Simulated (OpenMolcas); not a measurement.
# Yb³⁺ among point charges: CASSCF and CASPT2 levels and susceptibility

Aim: the splitting of the states of Yb³⁺ in the field of 8 point charges, its lowest levels with spin-orbit coupling and its magnetic susceptibility.

Program: OpenMolcas 26.06. Level of theory: state-averaged CASSCF and CASPT2, spin-orbit coupling by RASSI with atomic mean-field integrals. These are calculated values, not measurements, unless marked.

## Step 1: Starting point

| Item | Value |
| --- | --- |
| Species | Yb³⁺ (ytterbium, Z = 70, 67 electrons) |
| Basis | ANO-RCC-VDZP [7s6p4d2f1g], 68 functions |
| Scalar Hamiltonian | DKH2, point nucleus |
| Inactive shells | 1s 2s 2p 3s 3p 3d 4s 4p 4d 5s 5p |
| Active space | 13 electrons in 7 orbitals (4f) |
| Some configurations of this space | 4f¹³ |
| Orbitals | optimised for the highest spin of each parity, averaged over all roots |

Outer shells as boxes (Hund's rule):

4f13
```
4f [↑↓][↑↓][↑↓][↑↓][↑↓][↑↓][↑ ]
```

The ion sits among 8 point charges of -1.5 e arranged as a hexagonal bipyramid (D6h), 2.79 Å from the ion, with the axial distance 2.734 Å.

The work runs as a chain of OpenMolcas steps in one folder; each step below is one input file. Labels, J, g values, rates, χT and fits are worked out afterwards by a script from the matrices that RASSI stores. The input lists half of the charges; inversion (Group=XYZ) makes the rest.

## Step 2: GATEWAY and SEWARD: basis and integrals

File a.inp:

```
&GATEWAY
Coord
1

Yb 0.0 0.0 0.0
Basis=ANO-RCC-VDZP
Group=XYZ
NoMove
AngMom=0.0 0.0 0.0
AMFI
XField
4 Angstrom 0
2.790000 0.000000 0.000000 -1.500000
1.395000 2.416211 0.000000 -1.500000
1.395000 -2.416211 0.000000 -1.500000
0.000000 0.000000 2.734200 -1.500000
&SEWARD
```

Output:

```text
Basis set label: YB.ANO-RCC...7S6P4D2F1G.

      Electronic valence basis set:
      ------------------
      Associated Effective Charge  70.000000 au
      Associated Actual Charge     70.000000 au
      Nuclear Model: Point charge

      Shell  nPrim  nBasis  Cartesian Spherical Contaminant
         s      25       7        X
         p      22       6        X
         d      15       4                 X
         f      11       2                 X
         g       4       1                 X
                  Relativistic Douglas-Kroll-Hess integrals:
                    - DKH order of Hamiltonian: 2
                    - DKH order of Properties : 0
                  Atomic mean-field integrals
```

## Step 3: Reference wave functions, doublets of odd parity, 7 roots

File a.inp:

```
&RASSCF
FileOrb=start.orb
Symmetry=2
Spin=2
nActEl=13 0 0
Inactive=15 12
Ras2=0 7
CIRoot=7 7 1
SDav=7
CIMx=300
Iter=120 100
PrWF=0.3
OrbListing=Nothing
MaxOrb=0
>>> COPY $Project.JobIph JOB001
```

start.orb holds the contracted functions of the basis, ordered by shell, or the orbitals of the step before.

Output (excerpt; [...] marks lines left out):

```text
[...]
      Number of active orbitals                  7
[...]
      Spin quantum number                      0.5
[...]
      Active orbitals                            0   7
[...]
      Number of CSFs                             7
      Number of root(s) required                 7
[...]
      Convergence after 27 iterations
[...]
      Natural orbitals and occupation numbers for root  1
      sym 2:   2.000000   1.000000   2.000000   2.000000   2.000000   2.000000   2.000000
      Natural orbitals and occupation numbers for root  2
      sym 2:   1.000000   2.000000   2.000000   2.000000   2.000000   2.000000   2.000000
      Natural orbitals and occupation numbers for root  3
      sym 2:   2.000000   2.000000   2.000000   1.000000   2.000000   2.000000   2.000000
::    RASSCF root number  1 Total energy: -14051.89751515
::    RASSCF root number  2 Total energy: -14051.89731423
::    RASSCF root number  3 Total energy: -14051.89504643
::    RASSCF root number  4 Total energy: -14051.89504643
::    RASSCF root number  5 Total energy: -14051.89468507
::    RASSCF root number  6 Total energy: -14051.89462964
::    RASSCF root number  7 Total energy: -14051.89462964
```

## Step 4: State interaction with spin-orbit coupling

File a.inp:

```
&RASSI
NrOfJobIphs=1 7
1 2 3 4 5 6 7
IphNames
JOB001
EJob
SpinOrbit
DIPRint=1.0
SOCoupling=1000.0
Subsets=2
Property=9
'ANGMOM' 1 'ANGMOM' 2 'ANGMOM' 3 'MLTPL  1' 1 'MLTPL  1' 2 'MLTPL  1' 3
'AMFI' 1 'AMFI' 2 'AMFI' 3
SOProperty=3
'ANGMOM' 1 'ANGMOM' 2 'ANGMOM' 3
```

Output (excerpt; [...] marks lines left out):

```text
SPIN-FREE ENERGIES:
  (Shifted by EMIN (a.u.) =     -14051.8975151538)
 SF State       Relative EMIN(au)   Rel lowest level(eV)    D:o, cm**(-1)      L_eff
     1             0.0000000000        0.0000000000              0.0000         3.0
     2             0.0002009288        0.0054675514             44.0988         3.0
     3             0.0024687193        0.0671772737            541.8213         3.0
     4             0.0024687193        0.0671772737            541.8213         3.0
     5             0.0028300882        0.0770106228            621.1326         3.0
     6             0.0028855124        0.0785187935            633.2968         3.0
     7             0.0028855124        0.0785187935            633.2968         3.0
     Dipole printing threshold changed to   1.00000000E+00
Eigenvalues of complex Hamiltonian:
   -----------------------------------
  (Shifted by EMIN (a.u.) =     -14051.8975151538)
 SO State       Relative EMIN(au)   Rel lowest level(eV)    D:o, cm**(-1)     J-value
     1            -0.0205053233        0.0000000000              0.0000         1.4
     2            -0.0205053233        0.0000000000              0.0000         1.4
     3            -0.0184386290        0.0562376146            453.5870         2.6
     4            -0.0184386290        0.0562376146            453.5870         2.6
     5            -0.0177826136        0.0740887038            597.5657         3.2
     6            -0.0177826136        0.0740887038            597.5657         3.2
     7            -0.0176976739        0.0764000320            616.2078         3.5
     8            -0.0176976739        0.0764000320            616.2078         3.5
     9             0.0279156574        1.3176020082          10627.1769         1.2
    10             0.0279156574        1.3176020082          10627.1769         1.2
    11             0.0299838067        1.3738792161          11081.0832         2.1
[...]
```

These steps: 2.2 s of run time, 1 thread, shared host.

Spin-free states:

| state | degeneracy | E (cm-1) | free-ion L (%) |
| --- | --- | --- | --- |
| doublet | 1 | 0 | F (100) |
| doublet | 1 | 44 | F (100) |
| doublet | 2 | 542 | F (100) |
| doublet | 1 | 621 | F (100) |
| doublet | 2 | 633 | F (100) |

With spin-orbit coupling:

| E (cm-1) | Degeneracy | 2S+1 | J | abs mJ (%) | g |
| --- | --- | --- | --- | --- | --- |
| 0.0 | 2 | 2 | 3.50 | 7/2 (100) | 0.13 0.13 8.00 |
| 453.6 | 2 | 2 | 3.50 | 5/2 (100) | 0.12 0.12 5.68 |
| 597.6 | 2 | 2 | 3.50 | 3/2 (100) | 0.00 0.00 3.42 |
| 616.2 | 2 | 2 | 3.50 | 1/2 (100) | 1.14 4.57 4.57 |
| 10627 | 2 | 2 | 2.50 | 5/2 (100) | 0.00 0.00 4.31 |
| 11081 | 2 | 2 | 2.50 | 3/2 (100) | 0.00 0.00 2.58 |
| 11143 | 2 | 2 | 2.50 | 1/2 (100) | 0.86 2.57 2.57 |

Principal g values are given for doublets only; a zero marks a field direction without first-order Zeeman splitting.

Powder χT (cm³ K/mol): 2.00 at 2 K, 2.01 at 5 K, 2.02 at 10 K, 2.04 at 20 K, 2.09 at 50 K, 2.18 at 100 K, 2.26 at 150 K, 2.33 at 200 K, 2.39 at 250 K, 2.43 at 300 K.

Stevens parameters of the J = 7/2 multiplet, 616 cm⁻¹ wide (cm⁻¹): B20 = -1.754e+01, B40 = -1.158e-01, B60 = 1.817e-04, B66 = 9.605e-03.

## Step 5: CASPT2: IPEA 0.25, imaginary shift 0.1 (closed shells correlated: 5s 5p)

File a.inp:

```
>>> COPY JOB001 $Project.JobIph
&CASPT2
Multistate=7 1 2 3 4 5 6 7
NoMult
Frozen=14 9
IPEA=0.25
Imaginary=0.1
MaxIter=60
WThr=0.0 0.3 0.05
PrWF=0.5
NoMix
```

Output:

```text
Orbital specifications:
      -----------------------

      Symmetry species                           1   2
                                                ag  au
      Frozen orbitals                           14   9
      Inactive orbitals                          1   3
      Active orbitals                            0   7
      Secondary orbitals                        21  13
      Deleted orbitals                           0   0
      Number of basis functions                 36  32
Type of calculation                        SS-CASPT2
      Fock operator                              state-specific
      IPEA shift                                 0.25
      Real shift                                 0.00
      Imaginary shift                            0.10
      The input orbitals will be transformed to quasi-canonical
Reference energy:      -14051.8975151538
      E2 (Non-variational):      -0.7820596511
      Shift correction:          -0.0001792798
      E2 (Variational):          -0.7822389309
      Total energy:          -14052.6797540848
      Residual norm:              0.0000005899
      Reference weight:           0.90286
      Contributions to the CASPT2 correlation energy
      Active & Virtual Only:         -0.4697610327
      One Inactive Excited:          -0.1913791937
      Two Inactive Excited:          -0.1209194247
Reference energy:      -14051.8973142250
      E2 (Non-variational):      -0.7820121040
      Shift correction:          -0.0001792727
      E2 (Variational):          -0.7821913766
      Total energy:          -14052.6795056017
      Residual norm:              0.0000005949
      Reference weight:           0.90287
      Contributions to the CASPT2 correlation energy
      Active & Virtual Only:         -0.4697187322
      One Inactive Excited:          -0.1913736182
      Two Inactive Excited:          -0.1209197535
::    CASPT2 Root  1     Total energy: -14052.67975408
::    CASPT2 Root  2     Total energy: -14052.67950560
::    CASPT2 Root  3     Total energy: -14052.67668516
::    CASPT2 Root  4     Total energy: -14052.67668500
::    CASPT2 Root  5     Total energy: -14052.67657199
::    CASPT2 Root  6     Total energy: -14052.67660579
::    CASPT2 Root  7     Total energy: -14052.67660581
```

Time for this run: 1 s (1 thread, shared host).

SS-CASPT2: lowest energy less the reference's lowest, -0.7822 hartree; reference weights 0.903.

States without spin-orbit coupling:

| state | degeneracy | E (cm-1) | free-ion L (%) |
| --- | --- | --- | --- |
| doublet | 1 | 0 | F (100) |
| doublet | 1 | 55 | F (100) |
| doublet | 2 | 674 | F (100) |
| doublet | 2 | 691 | F (100) |
| doublet | 1 | 698 | F (100) |

With spin-orbit coupling:

| E (cm-1) | Degeneracy | 2S+1 | J | abs mJ (%) | g |
| --- | --- | --- | --- | --- | --- |
| 0 | 2 | 2 | 3.50 | 7/2 (100) | 0.13 0.13 8.00 |
| 560 | 2 | 2 | 3.50 | 5/2 (100) | 0.12 0.12 5.68 |
| 670 | 2 | 2 | 3.50 | 3/2 (100) | 0.00 0.00 3.43 |
| 680 | 2 | 2 | 3.50 | 1/2 (100) | 1.14 4.57 4.57 |
| 10650 | 2 | 2 | 2.50 | 5/2 (100) | 0.00 0.00 4.32 |
| 11190 | 2 | 2 | 2.50 | 3/2 (100) | 0.00 0.00 2.57 |
| 11200 | 2 | 2 | 2.50 | 1/2 (100) | 0.86 2.57 2.57 |

Powder χT (cm³ K/mol): 2.00 at 2 K, 2.01 at 5 K, 2.01 at 10 K, 2.03 at 20 K, 2.07 at 50 K, 2.14 at 100 K, 2.22 at 150 K, 2.28 at 200 K, 2.34 at 250 K, 2.39 at 300 K.

## Step 6: The methods side by side

A. CASSCF
B. SS-CASPT2, IPEA 0.25, imaginary shift 0.1 (closed shells correlated: 5s 5p)

```csv
method,ground state,first state of that spin (cm-1),first gap with spin-orbit (cm-1),χT at 300 K
A,doublet,doublet 44.1,453.6,2.43
B,doublet,doublet 54.54,560.3,2.39
```

## Step 7: Outcome

```
                                            quantity                                                                        value
                                              method  SS-CASPT2, IPEA 0.25, imaginary shift 0.1 (closed shells correlated: 5s 5p)
                              spin-free ground state                                          doublet, 1-fold in its orbital part
first state of the same spin within the active space                                                         doublet at 54.5 cm⁻¹
                                        lowest level                                                 2-fold, g = 0.13, 0.13, 8.00
                                          next level                                                                   560.3 cm⁻¹
                                         χT at 300 K                                                               2.39 cm³ K/mol
                           effective moment at 300 K                                                                      4.37 μB
```

Cost by method:

```
                                              method  time of its own steps  time with the reference
                                           A. CASSCF                  2.2 s                    2.2 s
B. SS-CASPT2, IPEA 0.25, imaginary shift 0.1, +5s 5p                    1 s                    3.2 s
```

Times are of one thread on a shared host.

The spin-free ground state (doublet) comes to 100 % from free-ion F terms and keeps the highest spin of the shell. This is an electrostatic model: the charges have no orbitals.

Of two timed runs behind this, the shorter needed 1 s of wall time and the longer 2.2 s, on one thread (processor not recorded).
